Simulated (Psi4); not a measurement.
**revPBE/def2-SVPD (core potential) run of CH3I (methyl iodide)**

What is the vertical electron affinity of CH3I (methyl iodide) at revPBE/def2-SVPD (core potential)? 

The results are computed with Psi4 1.11.

3 further runs of the same task are left out: 3 that didn't finish.

**Measured values to compare with.**

NIST CCCBDB quotes, for the gas: dipole moment 1.62 D.

How close the calculation comes is told below.

### Step 1. The structure to begin with

CH3I: 5 atoms, total charge 0, spin state singlet. SMILES: `CI`. Geometry: relaxed at PBE0-D4/def2-TZVP.

Bond lengths: C1–I2 2.129 Å, C1–H3 1.086 Å, C1–H4 1.086 Å, C1–H5 1.086 Å. Angles: I2–C1–H3 107.7°, I2–C1–H4 107.7°, I2–C1–H5 107.7°, H3–C1–H4 111.2°, H3–C1–H5 111.2°, H4–C1–H5 111.2°.

### Step 2. Energy and forces at revPBE/def2-SVPD (core potential)

Contents of job.py:

```python
import psi4

psi4.set_memory('1600 MB')
psi4.set_num_threads(1)
psi4.core.set_output_file('ch3i.out', False)

geom = psi4.geometry("""
0 1
C
I 1 2.128963
H 1 1.085552 2 107.69756
H 1 1.085558 3 111.18526 2 -117.76762
H 1 1.085549 3 111.18578 4 -124.46407
symmetry c1
no_reorient
no_com
""")

options = {'basis': 'def2-SVPD', 'puream': True, 'e_convergence': 1e-09, 'd_convergence': 1e-08, 'scf_type': 'pk', 'dft_radial_points': 99, 'dft_spherical_points': 590}
psi4.set_options(options)

E = psi4.gradient('revpbe')
print('gradient / Eh bohr^-1')
print(E.np.round(6))
```

On the command line:

```sh
python job.py
```

ch3i.out:

```text
[...]
    !!!  WARNING: ECP capability is in beta. Please check occupations closely.  !!!
[...]
  Running in c1 symmetry.
[...]
  Nuclear repulsion =   61.822915282791776
[...]
  Multiplicity = 1
[...]
  Nalpha       = 17
  Nbeta        = 17
[...]
    Number of basis functions: 79
[...]
   @RKS iter   1:  -337.08504434377750   -1.64751e+00   1.17458e-02 DIIS/ADIIS
[...]
   @RKS iter  11:  -337.61003080181581   -1.70530e-13   4.47846e-09 DIIS
[...]
    Orbital Energies [Eh]
    ---------------------
    Doubly Occupied:
       1A     -9.955818     2A     -6.606968     3A     -4.677696
       4A     -4.661577     5A     -4.661577     6A     -1.812840
       7A     -1.808069     8A     -1.808069     9A     -1.794988
      10A     -1.794987    11A     -0.689880    12A     -0.584428
      13A     -0.394923    14A     -0.394920    15A     -0.330475
      16A     -0.224734    17A     -0.224733
[...]
  @RKS Final Energy:  -337.61003080181581
   => Energetics <=
    Nuclear Repulsion Energy =             61.8229152827917758
    One-Electron Energy =                -693.7587078609142281
    Two-Electron Energy =                 323.0951564368033928
    DFT Exchange-Correlation Energy =     -28.7693946604967259
    Empirical Dispersion Energy =           0.0000000000000000
    VV10 Nonlocal Energy =                  0.0000000000000000
    Total Energy =                       -337.6100308018158103
[...]
 Multipole Moments:
 ------------------------------------------------------------------------------------
     Multipole            Electronic (a.u.)      Nuclear  (a.u.)        Total (a.u.)
 ------------------------------------------------------------------------------------
 L = 1.  Multiply by 2.5417464519 to convert [e a0] to [Debye]
 Dipole X            :         -0.0000220            0.0000233            0.0000013
 Dipole Y            :          0.0000146           -0.0000163           -0.0000016
 Dipole Z            :         22.5107451          -23.1482175           -0.6374724
 Magnitude           :                                                    0.6374724
[...]
  -Total Gradient:
     Atom            X                  Y                   Z
    ------   -----------------  -----------------  -----------------
       1       -0.000005805240     0.000001789710    -0.000095728357
       2        0.000000095465    -0.000000424995    -0.014020284784
       3        0.000000403496    -0.010504926204     0.004706664747
       4       -0.009094370595     0.005250358861     0.004705824501
       5        0.009099676467     0.005253165339     0.004707691838
[...]
```

On the terminal:

```text
gradient / Eh bohr^-1
[[-6.0000e-06  2.0000e-06 -9.6000e-05]
 [ 0.0000e+00 -0.0000e+00 -1.4020e-02]
 [ 0.0000e+00 -1.0505e-02  4.7070e-03]
 [-9.0940e-03  5.2500e-03  4.7060e-03]
 [ 9.1000e-03  5.2530e-03  4.7080e-03]]
```

It took 15 s on 1 thread of Intel Xeon Platinum 8488C (Sapphire Rapids), shared host; peak memory 0.9 GiB.

### Step 3. The doublet anion: a single-point energy at U-revPBE/def2-SVPD (core potential)

Contents of ch3i.xyz:

```xyz
5
CH3I
C     -0.044100    -0.162730     0.153180
I      0.368060     1.358130    -1.278460
H      0.760650    -0.889590     0.103440
H     -0.088230     0.307420     1.130650
H     -0.996380    -0.613220    -0.108810
```

Contents of run.py:

```python
import numpy as np
from ase.calculators.psi4 import Psi4
from ase.io import read

a = read('ch3i.xyz')
calc = Psi4(atoms=a, method='revpbe', basis='def2-SVPD', memory='1600MB', num_threads=1, charge=-1, multiplicity=2, label='calc', reference='uks')
calc.psi4.set_options({'puream': True, 'e_convergence': 1e-09, 'd_convergence': 1e-08, 'scf_type': 'pk', 'dft_radial_points': 99, 'dft_spherical_points': 590, 'maxiter': 100})
a.calc = calc

print(f'energy: {a.get_potential_energy():.6f} eV')
```

On the command line:

```sh
python run.py
```

calc.dat:

```text
[...]
    !!!  WARNING: ECP capability is in beta. Please check occupations closely.  !!!
[...]
  Running in c1 symmetry.
[...]
  Nuclear repulsion =   61.822912910671484
[...]
  Multiplicity = 2
[...]
  Nalpha       = 18
  Nbeta        = 17
[...]
    Number of basis functions: 79
[...]
   @UKS iter   1:  -336.69151644737104   -1.29685e+00   1.48037e-02 DIIS/ADIIS
[...]
   @UKS iter  14:  -337.58860170982109   -1.63141e-11   5.57412e-09 DIIS
[...]
   @S^2 Observed:                7.508393555E-01
[...]
    Orbital Energies [Eh]
    ---------------------
    Alpha Occupied:
       1A     -9.752995     2A     -6.419240     3A     -4.487595
       4A     -4.475066     5A     -4.475066     6A     -1.623120
       7A     -1.619456     8A     -1.619456     9A     -1.609322
      10A     -1.609322    11A     -0.505460    12A     -0.402332
      13A     -0.215953    14A     -0.215951    15A     -0.146175
      16A     -0.048287    17A     -0.048287    18A      0.091030
    Alpha Virtual:
      19A      0.138851    20A      0.147489    21A      0.147490
      22A      0.152140    23A      0.203731    24A      0.222859
      25A      0.222864    26A      0.245268    27A      0.245282
[...]
  @UKS Final Energy:  -337.58860170982109
   => Energetics <=
    Nuclear Repulsion Energy =             61.8229129106714836
    One-Electron Energy =                -700.0489766583577875
    Two-Electron Energy =                 329.5692297726543529
    DFT Exchange-Correlation Energy =     -28.9317677347890907
    Empirical Dispersion Energy =           0.0000000000000000
    VV10 Nonlocal Energy =                  0.0000000000000000
    Total Energy =                       -337.5886017098210914
[...]
 Multipole Moments:
 ------------------------------------------------------------------------------------
     Multipole            Electronic (a.u.)      Nuclear  (a.u.)        Total (a.u.)
 ------------------------------------------------------------------------------------
 L = 1.  Multiply by 2.5417464519 to convert [e a0] to [Debye]
 Dipole X            :          4.2954288           -4.4814188           -0.1859900
 Dipole Y            :         15.8499878          -16.5362928           -0.6863050
 Dipole Z            :        -14.9202030           15.5662439            0.6460410
 Magnitude           :                                                    0.9607163
[...]
```

Standard output:

```text
energy: -9186.253759 eV
```

It took 18 s on 1 thread of Intel Xeon Platinum 8488C (Sapphire Rapids), shared host; peak memory 0.91 GiB.

### Step 4. Summary of results

At revPBE/def2-SVPD (core potential):

```
                                         quantity          value
                       singlet CH3I: total energy  -337.61003 Eh
                      singlet CH3I: dipole moment         1.62 D
                        singlet CH3I: HOMO energy       -6.12 eV
                        singlet CH3I: LUMO energy       -1.71 eV
                      singlet CH3I: HOMO–LUMO gap        4.41 eV
           singlet CH3I: largest force on an atom     0.721 eV/Å
                      doublet anion: total energy  -337.58860 Eh
doublet anion: HOMO energy (highest over α and β)        2.48 eV
 doublet anion: LUMO energy (lowest over α and β)        3.01 eV
                              doublet anion: ⟨S²⟩          0.751
vertical electron affinity (to the doublet anion)      -0.583 eV
```

What this shows: The anion lies 0.58 eV (13.4 kcal/mol) above the neutral: the electron isn't bound at this level, and such a value depends on the basis. The largest force (singlet CH3I) is 0.72 eV/Å: the shape isn't a stationary point for this species at this level. At revPBE/def2-SVPD: The measured dipole moment is 1.62 D (NIST CCCBDB); the computed value is within 0.01 D. The HOMO (doublet anion) lies at positive energy, 2.48 eV, as semi-local functionals often give for anions; only total energies tell whether the electron is bound.
